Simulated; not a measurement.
# ScB2N3: from a guess to a relaxed structure, part 3 of 4

Aim: relax a trial structure of ScB2N3 and see where it ends.

DFT PBE, scalar-relativistic, plane waves, PAW.

### 5 Coarse relaxation, continued

The end of the coarse run is made exact in the group found at a tolerance of 0.06 Å and reduced to its primitive cell.

input.yaml

```yaml
crystal:
  lattice:
    - [2.6553169238, 0.0, 0.0]
    - [-1.3276584619, 2.2995719111, 0.0]
    - [0.0, 0.0, 14.3514945224]
  atoms:
    - { symbol: Sc, position: [0.0, 0.0, 0.75] }
    - { symbol: Sc, position: [0.0, 0.0, 0.25] }
    - { symbol: B, position: [0.3333333333, 0.6666666667, 0.4128969989] }
    - { symbol: B, position: [0.6666666667, 0.3333333333, 0.9128969989] }
    - { symbol: B, position: [0.3333333333, 0.6666666667, 0.0871030011] }
    - { symbol: B, position: [0.6666666667, 0.3333333333, 0.5871030011] }
    - { symbol: "N", position: [0.6666666667, 0.3333333333, 0.362456501] }
    - { symbol: "N", position: [0.3333333333, 0.6666666667, 0.862456501] }
    - { symbol: "N", position: [0.3333333333, 0.6666666667, 0.637543499] }
    - { symbol: "N", position: [0.6666666667, 0.3333333333, 0.137543499] }
    - { symbol: "N", position: [0.0, 0.0, 0.5] }
    - { symbol: "N", position: [0.0, 0.0, 0.0] }
basis:
  ecutwfc: 420
kpoints:
  mp_grid: { grid: [6, 6, 2] }
hamiltonian:
  xc: pbe
scf:
  occupations: { method: gaussian, width: 0.1 }
  lower_state_search: "off"
output:
  forces: true
  stress: true
  eigenvalues: true
relax:
  adjacent_minimum: "off"
  f_tol: 0.04
  max_steps: 70
  cell: { stress_tol: 0.4 }
```

Run with:

```sh
> dft run input.yaml --threads 1 --pin off --max-ram 2560MiB --backend cpu --events-out ev --progress --plain --runs-dir out
```

What it wrote:

```text
Warning: RAYON_NUM_THREADS=1 ignored (pool sized by the plan → 1); use --threads N
Engine: dft, aarch64-unknown-linux-gnu
Pseudopotentials: kind: paw
Pseudopotential: Sc, paw, valence charge 11, recommended cutoff 420 eV (normal), Sc.paw
Pseudopotential: B, paw, valence charge 3, recommended cutoff 420 eV (normal), B.paw
Pseudopotential: N, paw, valence charge 5, recommended cutoff 420 eV (normal), N.paw
Functional definition: PBE
  parameter kappa = 0.804
  parameter beta = 0.06672455060314922
  exchange = pbe_x(kappa = kappa, mu = beta*pi^2/3)
  correlation = pbe_c(beta = beta)
Crystal: 12 atoms, lattice volume = 87.632 Å³
Basis set: ecut = 420 eV, 1757 PW (Γ), exchange–correlation on 36×36×192 points (8 copies of the dense FFT grid, shifted against one another)
Bands: 44, of which v1, the nominal top of the filled ones, is band 32 counted from 1 (31 counted from 0)
Symmetry: 24 space group operations
Space group: P63/mmc (ITA 194), of the structure as read, at distance tolerance 4.4e-5 Å
k-points: 14 of 72
Non-local potential: Sc, projectors of the file, l = 0: 3, l = 1: 2, l = 2: 3, l = 3: 1
Non-local potential: B, projectors of the file, l = 0: 2, l = 1: 2, l = 2: 1
Non-local potential: N, projectors of the file, l = 0: 2, l = 1: 2, l = 2: 1
PAW form: soft (Blöchl's): semilocal exchange-correlation on the pseudo side does not see the compensation charge
PAW one-centre angular grid: Sc, 590 points (default); XC on 64 Gauss nodes
PAW one-centre angular grid: B, 110 points (default); XC on 64 Gauss nodes
PAW one-centre angular grid: N, 110 points (default); XC on 64 Gauss nodes
Initial density: superposition of atomic densities (neutral atoms: chi_scale 0, normalization atom), corrected by the library's trained network
Initial wavefunctions: pseudopotential atomic-orbital guess
Functional: x = pbe(κ = 0.804, μ = 0.2195149727645171), c = pbe(β = 0.06672455060314922)
SCF iter   1: F=—  HF=-7196.993735 eV  |F-HF|=—  |Δ(HF+E_count)|=         —  Δρ=3.60e-2  dr2=3.64e0  ethr=1.77e-3  ⟨swp⟩=5.0  Hψ=2429  notcnv=0  defer=21
preconditioner: auto → Kerker (q_TF=auto, 2.589 Å⁻¹)  [metal: Δε(μ)=0.057 eV  Ē_g=15.076 eV  σ=0.100 eV  W_gap=0.31  n_scr=10 (ndim 8)  ℏωp=30.7 eV  f_vac=0.000  D(μ)=7.13/eV (n_scr^D=94)]
SCF iter   2: F=—  HF=-7196.881609 eV  |F-HF|=—  |Δ(HF+E_count)|=   1.12e-1  Δρ=1.48e-2  dr2=7.32e-1  ethr=1.77e-3  ⟨swp⟩=1.0  Hψ=728  notcnv=0  defer=24
SCF iter   3: F=—  HF=-7196.850416 eV  |F-HF|=—  |Δ(HF+E_count)|=   3.12e-2  Δρ=3.14e-3  dr2=2.30e-2  ethr=1.14e-3  ⟨swp⟩=1.6  Hψ=569  notcnv=0  defer=26
SCF iter   4: F=—  HF=-7196.848344 eV  |F-HF|=—  |Δ(HF+E_count)|=   2.07e-3  Δρ=8.84e-4  dr2=1.09e-3  ethr=3.60e-5  ⟨swp⟩=1.2  Hψ=559  notcnv=0  defer=26
SCF iter   5: F=—  HF=-7196.848290 eV  |F-HF|=—  |Δ(HF+E_count)|=   5.34e-5  Δρ=2.61e-4  dr2=1.69e-4  ethr=1.70e-6  ⟨swp⟩=1.1  Hψ=585  notcnv=0  defer=26
SCF iter   6: F=—  HF=-7196.848285 eV  |F-HF|=—  |Δ(HF+E_count)|=   5.35e-6  Δρ=4.40e-5  dr2=2.50e-6  ethr=2.65e-7  ⟨swp⟩=1.0  Hψ=553  notcnv=0  defer=26
SCF iter   7: F=—  HF=-7196.848191 eV  |F-HF|=—  |Δ(HF+E_count)|=   9.40e-5  Δρ=1.62e-5  dr2=4.89e-7  ethr=3.91e-9  ⟨swp⟩=2.1  Hψ=901  notcnv=0  defer=32
SCF iter   8: F=-7196.848191 eV  HF=-7196.848191 eV  |F-HF|=6.12e-8  |Δ(HF+E_count)|=   3.57e-8  Δρ=4.70e-6  dr2=7.40e-8  ethr=1.56e-10  ⟨swp⟩=9.4  Hψ=2362  notcnv=0
SCF 1 converged in 8 iterations: F = -7196.848191 eV  dr2 = 7.40e-8
relax step   1: F+E_penalty+E_count = -7196.84819081 eV  Δ(F+E_penalty+E_count) = +0.000e0 eV  max|allowed force component| = 4.288e-2 eV/Å  Δτ_max = 0.0000 Å  P = +0.164 GPa  Ω = 87.632 Å³  (8 SCF iters, dr2 threshold 1.00e-7 eV, accepted)
Crystal: 12 atoms, lattice volume = 87.645 Å³
Initial density: handed on by an earlier stage of this run
Initial wavefunctions: those handed on with the density
iter 1 solved again at ethr=7.42e-6 eV; its pass at ethr=3.10e-3 eV (dr2=4.75e-3 eV) is discarded
SCF iter   1: F=—  HF=-7196.848788 eV  |F-HF|=—  |Δ(HF+E_count)|=         —  Δρ=1.19e-3  dr2=4.76e-3  ethr=7.42e-6  ⟨swp⟩=2.0  Hψ=2049  notcnv=0
preconditioner: auto → none  [insulator: Δε(μ)=0.116 eV  Ē_g=15.125 eV  σ=0.100 eV  W_gap=0.58  n_scr=10 (ndim 8)  ℏωp=30.7 eV  f_vac=0.000  D(μ)=3.01/eV (n_scr^D=10)  ε∞_Penn≈5.1]
SCF iter   2: F=—  HF=-7196.848558 eV  |F-HF|=—  |Δ(HF+E_count)|=   2.29e-4  Δρ=3.97e-4  dr2=1.77e-4  ethr=7.42e-6  ⟨swp⟩=1.0  Hψ=616  notcnv=0
SCF iter   3: F=—  HF=-7196.848448 eV  |F-HF|=—  |Δ(HF+E_count)|=   1.10e-4  Δρ=1.76e-4  dr2=1.07e-4  ethr=2.77e-7  ⟨swp⟩=2.7  Hψ=1022  notcnv=0
SCF iter   4: F=—  HF=-7196.848443 eV  |F-HF|=—  |Δ(HF+E_count)|=   5.18e-6  Δρ=5.16e-5  dr2=1.77e-6  ethr=1.67e-7  ⟨swp⟩=1.0  Hψ=616  notcnv=0
iter 5 did not close the SCF: its close was put off for the readings that it lacked (scf_convergence_deferred on its scf_iter line)
SCF iter   5: F=-7196.848443 eV  HF=-7196.848443 eV  |F-HF|=3.58e-8  |Δ(HF+E_count)|=   1.65e-7  Δρ=1.37e-5  dr2=1.23e-7  ethr=2.76e-9  ⟨swp⟩=2.3  Hψ=964  notcnv=0
SCF iter   6: F=-7196.848443 eV  HF=-7196.848443 eV  |F-HF|=2.00e-11  |Δ(HF+E_count)|=   7.22e-9  Δρ=2.41e-6  dr2=2.23e-9  ethr=1.92e-10  ⟨swp⟩=1.7  Hψ=1911  notcnv=0
SCF 2 converged in 6 iterations: F = -7196.848443 eV  dr2 = 2.23e-9
relax step   2: F+E_penalty+E_count = -7196.84844262 eV  Δ(F+E_penalty+E_count) = -2.518e-4 eV  max|allowed force component| = 8.043e-2 eV/Å  Δτ_max = 0.0015 Å  P = +0.107 GPa  Ω = 87.645 Å³  energy of the carried Pulay correction = -6.654e-5 eV  (6 SCF iters, dr2 threshold 9.09e-7 eV, accepted)
Crystal: 12 atoms, lattice volume = 87.671 Å³
iter 1 solved again at ethr=9.44e-7 eV; its pass at ethr=3.10e-3 eV (dr2=6.04e-4 eV) is discarded
SCF iter   1: F=—  HF=-7196.849027 eV  |F-HF|=—  |Δ(HF+E_count)|=         —  Δρ=4.31e-4  dr2=6.14e-4  ethr=9.44e-7  ⟨swp⟩=1.4  Hψ=1918  notcnv=0
preconditioner: auto → none  [insulator: Δε(μ)=0.116 eV  Ē_g=15.119 eV  σ=0.100 eV  W_gap=0.58  n_scr=10 (ndim 8)  ℏωp=30.7 eV  f_vac=0.000  D(μ)=3.12/eV (n_scr^D=10)  ε∞_Penn≈5.1]
SCF iter   2: F=—  HF=-7196.848909 eV  |F-HF|=—  |Δ(HF+E_count)|=   1.18e-4  Δρ=1.50e-4  dr2=2.68e-5  ethr=9.44e-7  ⟨swp⟩=1.0  Hψ=616  notcnv=0
SCF iter   3: F=—  HF=-7196.848906 eV  |F-HF|=—  |Δ(HF+E_count)|=   3.18e-6  Δρ=5.91e-5  dr2=1.34e-5  ethr=4.19e-8  ⟨swp⟩=2.5  Hψ=951  notcnv=0
iter 4 did not close the SCF: its close was put off for the readings that it lacked (scf_convergence_deferred on its scf_iter line)
SCF iter   4: F=-7196.848905 eV  HF=-7196.848905 eV  |F-HF|=7.23e-8  |Δ(HF+E_count)|=   7.14e-7  Δρ=1.98e-5  dr2=2.31e-7  ethr=2.10e-8  ⟨swp⟩=1.0  Hψ=616  notcnv=0
iter 5 did not close the SCF: its close was put off for the readings that it lacked (scf_convergence_deferred on its scf_iter line)
SCF iter   5: F=-7196.848905 eV  HF=-7196.848905 eV  |F-HF|=7.86e-9  |Δ(HF+E_count)|=   2.62e-8  Δρ=5.12e-6  dr2=1.80e-8  ethr=3.61e-10  ⟨swp⟩=2.1  Hψ=935  notcnv=0
SCF iter   6: F=-7196.848905 eV  HF=-7196.848905 eV  |F-HF|=1.36e-11  |Δ(HF+E_count)|=  6.08e-10  Δρ=1.06e-6  dr2=3.67e-10  ethr=2.81e-11  ⟨swp⟩=1.2  Hψ=1744  notcnv=0
SCF 3 converged in 6 iterations: F = -7196.848905 eV  dr2 = 3.67e-10
relax step   3: F+E_penalty+E_count = -7196.84890521 eV  Δ(F+E_penalty+E_count) = -4.626e-4 eV  max|allowed force component| = 4.573e-2 eV/Å  Δτ_max = 0.0011 Å  P = -0.014 GPa  Ω = 87.671 Å³  energy of the carried Pulay correction = -1.880e-4 eV  (6 SCF iters, dr2 threshold 8.52e-7 eV, accepted)
Crystal: 12 atoms, lattice volume = 87.664 Å³
iter 1 solved again at ethr=4.60e-6 eV; its pass at ethr=3.10e-3 eV (dr2=2.94e-3 eV) is discarded
SCF iter   1: F=—  HF=-7196.849661 eV  |F-HF|=—  |Δ(HF+E_count)|=         —  Δρ=1.02e-3  dr2=3.01e-3  ethr=4.60e-6  ⟨swp⟩=1.1  Hψ=1906  notcnv=0
preconditioner: auto → none  [insulator: Δε(μ)=0.117 eV  Ē_g=15.121 eV  σ=0.100 eV  W_gap=0.58  n_scr=10 (ndim 8)  ℏωp=30.7 eV  f_vac=0.000  D(μ)=2.84/eV (n_scr^D=10)  ε∞_Penn≈5.1]
SCF iter   2: F=—  HF=-7196.849499 eV  |F-HF|=—  |Δ(HF+E_count)|=   1.62e-4  Δρ=3.22e-4  dr2=1.89e-4  ethr=4.60e-6  ⟨swp⟩=1.0  Hψ=616  notcnv=0
SCF iter   3: F=—  HF=-7196.849484 eV  |F-HF|=—  |Δ(HF+E_count)|=   1.53e-5  Δρ=1.11e-4  dr2=4.01e-5  ethr=2.95e-7  ⟨swp⟩=1.1  Hψ=617  notcnv=0
SCF iter   4: F=—  HF=-7196.849399 eV  |F-HF|=—  |Δ(HF+E_count)|=   8.44e-5  Δρ=3.80e-5  dr2=1.84e-6  ethr=6.26e-8  ⟨swp⟩=1.1  Hψ=617  notcnv=0
SCF iter   5: F=—  HF=-7196.849399 eV  |F-HF|=—  |Δ(HF+E_count)|=   2.30e-7  Δρ=1.26e-5  dr2=2.08e-7  ethr=2.88e-9  ⟨swp⟩=2.0  Hψ=867  notcnv=0
SCF iter   6: F=-7196.849399 eV  HF=-7196.849399 eV  |F-HF|=4.13e-9  |Δ(HF+E_count)|=   2.09e-8  Δρ=3.41e-6  dr2=8.61e-9  ethr=2.04e-10  ⟨swp⟩=3.8  Hψ=1662  notcnv=0
SCF 4 converged in 6 iterations: F = -7196.849399 eV  dr2 = 8.61e-9
relax step   4: F+E_penalty+E_count = -7196.84939890 eV  Δ(F+E_penalty+E_count) = -4.937e-4 eV  max|allowed force component| = 1.480e-2 eV/Å  Δτ_max = 0.0021 Å  P = -0.069 GPa  Ω = 87.664 Å³  energy of the carried Pulay correction = -1.541e-4 eV  (6 SCF iters, dr2 threshold 1.31e-7 eV, accepted)
Initial wavefunctions: pseudopotential atomic-orbital guess (no wavefunctions were taken with the density)
iter 1 solved again at ethr=2.22e-8 eV; its pass at ethr=3.10e-3 eV (dr2=1.42e-5 eV) is discarded
SCF iter   1: F=—  HF=-7196.849853 eV  |F-HF|=—  |Δ(HF+E_count)|=         —  Δρ=2.03e-5  dr2=3.58e-8  ethr=2.22e-8  ⟨swp⟩=3.1  Hψ=3971  notcnv=0
preconditioner: auto → none  [insulator: Δε(μ)=0.118 eV  Ē_g=15.117 eV  σ=0.100 eV  W_gap=0.58  n_scr=10 (ndim 8)  ℏωp=30.7 eV  f_vac=0.000  D(μ)=3.03/eV (n_scr^D=10)  ε∞_Penn≈5.1]
SCF iter   2: F=—  HF=-7196.849774 eV  |F-HF|=—  |Δ(HF+E_count)|=   7.86e-5  Δρ=1.03e-5  dr2=7.93e-9  ethr=5.60e-11  ⟨swp⟩=2.0  Hψ=1062  notcnv=0
iter 3 did not close the SCF: its close was put off for the readings that it lacked (scf_convergence_deferred on its scf_iter line)
SCF iter   3: F=-7196.849774 eV  HF=-7196.849774 eV  |F-HF|=3.37e-9  |Δ(HF+E_count)|=   1.21e-7  Δρ=1.62e-6  dr2=5.07e-9  ethr=1.24e-11  ⟨swp⟩=2.0  Hψ=948  notcnv=0
iter 4 did not close the SCF: its close was put off for the readings that it lacked (scf_convergence_deferred on its scf_iter line)
SCF iter   4: F=-7196.849774 eV  HF=-7196.849774 eV  |F-HF|=6.37e-12  |Δ(HF+E_count)|=  6.29e-10  Δρ=3.71e-7  dr2=5.71e-11  ethr=7.93e-12  ⟨swp⟩=2.6  Hψ=863  notcnv=0
iter 5 did not close the SCF: its close was put off for the readings that it lacked (scf_convergence_deferred on its scf_iter line)
SCF iter   5: F=-7196.849774 eV  HF=-7196.849774 eV  |F-HF|=1.82e-12  |Δ(HF+E_count)|=  9.09e-12  Δρ=1.70e-7  dr2=1.02e-11  ethr=1.00e-12  ⟨swp⟩=1.0  Hψ=616  notcnv=0
iter 6 did not close the SCF: its close was put off for the readings that it lacked (scf_convergence_deferred on its scf_iter line)
SCF iter   6: F=-7196.849774 eV  HF=-7196.849774 eV  |F-HF|=0.00e0  |Δ(HF+E_count)|=  4.55e-12  Δρ=1.51e-8  dr2=1.49e-13  ethr=1.00e-12  ⟨swp⟩=1.0  Hψ=616  notcnv=0
SCF iter   7: F=-7196.849774 eV  HF=-7196.849774 eV  |F-HF|=0.00e0  |Δ(HF+E_count)|=  1.82e-12  Δρ=4.39e-9  dr2=2.37e-14  ethr=1.00e-12  ⟨swp⟩=1.2  Hψ=1321  notcnv=0
SCF 5 converged in 7 iterations: F = -7196.849774 eV  dr2 = 2.37e-14
relax step   5: F+E_penalty+E_count = -7196.84977433 eV  Δ(F+E_penalty+E_count) = -3.754e-4 eV  max|allowed force component| = 1.483e-2 eV/Å  Δτ_max = 0.0000 Å  P = -0.064 GPa  Ω = 87.664 Å³  stress off target by 3.02e-1 GPa  SCF on the basis re-selected at this cell (its energy is not comparable with the rows above)  (7 SCF iters)
basis re-selected at this cell: Δ(F+E_penalty+E_count) = -3.754e-4 eV, ΔP = +0.005 GPa vs the last step (what re-selecting the basis moved, of the pressure what is left beyond the Pulay correction that the steps carried, after the strain that the cell walked since its last selection, with what the two solves' SCF thresholds leave and, on support functions, any second-order correction that the steps lacked; it is no measure of the basis error at this ecutwfc). This SCF's stress stands 3.02e-1 GPa from its target on what of the cell is left free (relax.cell.stress_tol is 4.00e-1 GPa) and its largest allowed force component is 1.48e-2 eV/Å (relax.f_tol is 4.00e-2 eV/Å): within both
SCF converged after 7 iterations
Free energy (F): -7196.849774 eV
Harris-Foulkes:  -7196.849774 eV  (|F-HF|=0.00e0)
Internal energy: -7196.834624 eV  (E = F + TS)
E sigma→0 (E₀):  -7196.842199 eV
Entropy (-TS):   -0.015150 eV (-1.263 meV/atom)
Fermi energy:    13.987060 eV
--- Per-component energies (eV) ---
  E_band       = 6.577116
  E_kinetic    = 1508.078318
  E_local      = -2314.761818  (includes V_loc(G=0)·N_el)
  E_nonlocal   = 484.848927
  E_hartree    = 780.803334
  E_xc         = -701.449076
  E_vxc        = -875.434030  (∫ρ·V_xc dr)
  E_paw        = -2988.237307  (= ΣΔE_a)
  E_vpaw       = -357.761516  (= ΣTr[D̂ρ^β])
  E_aug_tail   = 0.000564  (compensation charges beyond the density's cutoff)
  E_ewald      = -3966.117566
  E_smearing   = -0.015150  (= −TS)
  E_closure    = -0.000000  (closes the sum)
  Σ components = -7196.849774   (vs F -7196.849774, Δ=0.00e0)
--- Forces (eV/Å), atoms counted from 1 ---
  atom   1  Sc    -0.00000000     0.00000000     0.00000000
  atom   2  Sc    -0.00000000    -0.00000000    -0.00000000
  atom   3  B     -0.00000000    -0.00000000     0.01483188
  atom   4  B     -0.00000000     0.00000000     0.01483188
  atom   5  B     -0.00000000    -0.00000000    -0.01483188
  atom   6  B     -0.00000000     0.00000000    -0.01483188
  atom   7  N     -0.00000000     0.00000000    -0.01347378
  atom   8  N     -0.00000000    -0.00000000    -0.01347378
  atom   9  N     -0.00000000    -0.00000000     0.01347378
  atom  10  N     -0.00000000     0.00000000     0.01347378
  atom  11  N      0.00000000    -0.00000000     0.00000000
  atom  12  N      0.00000000     0.00000000    -0.00000000
  max |Σ_I F_I| component: 5.09e-16 eV/Å
--- Stress (GPa, compression-positive) ---
        0.054651      -0.000000      -0.000000
       -0.000000       0.054651       0.000000
       -0.000000       0.000000      -0.302079
  P = ⅓ Tr σ = -0.0643 GPa (-0.643 kbar)
--- Band table (eV; the first three rows and the last of 14) ---
  k-point 0: bands = ["-35.3342", "-35.3342", "-14.2191", "-14.2181", "-13.0349", "-13.0349", "-13.0349", "-13.0349", "-5.4979", "-5.0825", "-4.6310", "-3.9199", "-1.3498", "-0.8509", "5.4093", "6.5276", "8.1744", "10.4066", "11.2951", "11.6567", "11.6567", "11.6980", "11.6980", "11.9404", "11.9404", "11.9902", "11.9902", "13.7203", "13.7442", "14.3285", "14.3285", "14.3452", "14.3452", "14.7911", "16.2218", "16.2218", "16.2588", "16.2588", "17.9591", "17.9591", "18.2030", "18.2030", "19.6608", "19.8978"]
  k-point 1: bands = ["-35.3342", "-35.3342", "-14.2186", "-14.2186", "-13.0349", "-13.0349", "-13.0349", "-13.0349", "-5.3502", "-5.3502", "-4.2283", "-4.2283", "-1.0909", "-1.0909", "5.8591", "5.8591", "9.1685", "9.1685", "11.6759", "11.6759", "11.6759", "11.6759", "11.9672", "11.9672", "11.9672", "11.9672", "12.4848", "12.4848", "14.3370", "14.3370", "14.3370", "14.3370", "14.5266", "14.5266", "16.2399", "16.2399", "16.2399", "16.2399", "18.0747", "18.0747", "18.0747", "18.0747", "19.7369", "19.7369"]
  k-point 2: bands = ["-35.2286", "-35.2286", "-14.0759", "-14.0751", "-13.5776", "-13.5775", "-13.1448", "-13.1448", "-4.9108", "-4.5906", "-4.0552", "-3.5263", "-0.8261", "-0.4898", "5.9982", "6.6845", "8.5685", "9.3775", "9.5289", "9.5346", "9.7906", "10.0855", "10.8791", "10.9434", "11.1665", "11.2334", "11.8382", "12.4438", "12.7613", "13.4669", "14.1231", "14.2636", "14.3037", "14.3447", "15.7368", "16.2849", "16.8214", "16.9578", "18.0752", "18.2434", "18.3164", "18.4727", "19.4987", "19.5840"]
  k-point 13: bands = ["-34.8410", "-34.8410", "-14.4867", "-14.4867", "-14.3946", "-14.3946", "-13.5540", "-13.5540", "-1.2368", "-1.2368", "-0.9044", "-0.9044", "0.5892", "0.5892", "4.6343", "4.6343", "5.0570", "5.0570", "5.6214", "5.6214", "7.7498", "7.7498", "7.7560", "7.7560", "7.8070", "7.8070", "10.4556", "10.4556", "10.5316", "10.5316", "13.0726", "13.0726", "15.1065", "15.1065", "16.3396", "16.3396", "17.9406", "17.9406", "18.5685", "18.5685", "19.1638", "19.1638", "20.6527", "20.6527"]
--- Relaxed structure (4 steps of the walk, 4 accepted, 1 SCFs on fresh bases) ---
  F+E_penalty+E_count = -7196.84977433 eV   max|allowed force component| = 1.483e-2 eV/Å   (the final SCF, on the basis selected at the relaxed cell)
  cell:  # Å, volume = 87.6636 Å³
    - [2.6581107595867826, -7.675595754729208e-35, -3.0462520651581543e-34]
    - [-1.3290553797933913, 2.301991443874904, 2.8733509054865977e-34]
    - [-1.6464426312055016e-33, 1.672370861618187e-33, 14.326576240948631]
  atoms:
    - { symbol: Sc, position: [-2.4670596403715422e-33, 9.93533299856338e-34, 0.7500000000000001] }
    - { symbol: Sc, position: [-1.15108527274385e-33, -1.0165068490115115e-33, 0.25000000000000006] }
    - { symbol: B, position: [0.33333333333333337, 0.6666666666666667, 0.41320991899907683] }
    - { symbol: B, position: [0.6666666666666667, 0.33333333333333337, 0.9132099189990771] }
    - { symbol: B, position: [0.33333333333333337, 0.6666666666666667, 0.08679008100092317] }
    - { symbol: B, position: [0.6666666666666667, 0.33333333333333337, 0.5867900810009232] }
    - { symbol: N, position: [0.6666666666666667, 0.33333333333333337, 0.3623635035661784] }
    - { symbol: N, position: [0.33333333333333337, 0.6666666666666667, 0.8623635035661786] }
    - { symbol: N, position: [0.33333333333333337, 0.6666666666666667, 0.6376364964338216] }
    - { symbol: N, position: [0.6666666666666667, 0.33333333333333337, 0.13763649643382164] }
    - { symbol: N, position: [-4.5096935578439403e-35, 9.84372960636236e-35, 0.5000000000000001] }
    - { symbol: N, position: [-1.9634090376673153e-34, 1.978924075961475e-34, 5.036419358245309e-21] }
```

Wall time 32 s (1 thread of Arm Neoverse N1, shared host); peak memory 0.37 GiB.

Relaxation path:

| step | E - E(step 1) (eV/cell) | largest force component (eV/Å) | pressure (GPa) | volume (Å³) |
| --- | --- | --- | --- | --- |
| 1 | 0.0000 | 0.0429 | 0.16 | 87.63 |
| 2 | -0.0003 | 0.0804 | 0.11 | 87.65 |
| 3 | -0.0007 | 0.0457 | -0.01 | 87.67 |
| 4 | -0.0012 | 0.0148 | -0.07 | 87.66 |
| 5 | -0.0016 | 0.0148 | -0.06 | 87.66 |

Step 1 is the start. Step 5 repeats the geometry before it on a plane-wave basis chosen anew for that cell, so its energy need not be comparable with the rows above.

|  | before | after | change |
| --- | --- | --- | --- |
| a (Å) | 2.655 | 2.658 | +0.1 % |
| b (Å) | 2.655 | 2.658 | +0.1 % |
| c (Å) | 14.351 | 14.327 | -0.2 % |
| volume (Å³/atom) | 7.30 | 7.31 | 0.0 % |
| shortest distance (Å) | 1.695 | 1.699 | +0.2 % |
| space group (0.01 Å) | P6_3/mmc | P6_3/mmc | same |

Forces and stress were held to the start's 24 operations: a distortion of lower symmetry was not tested.

(Continued in part 4 of 4.)
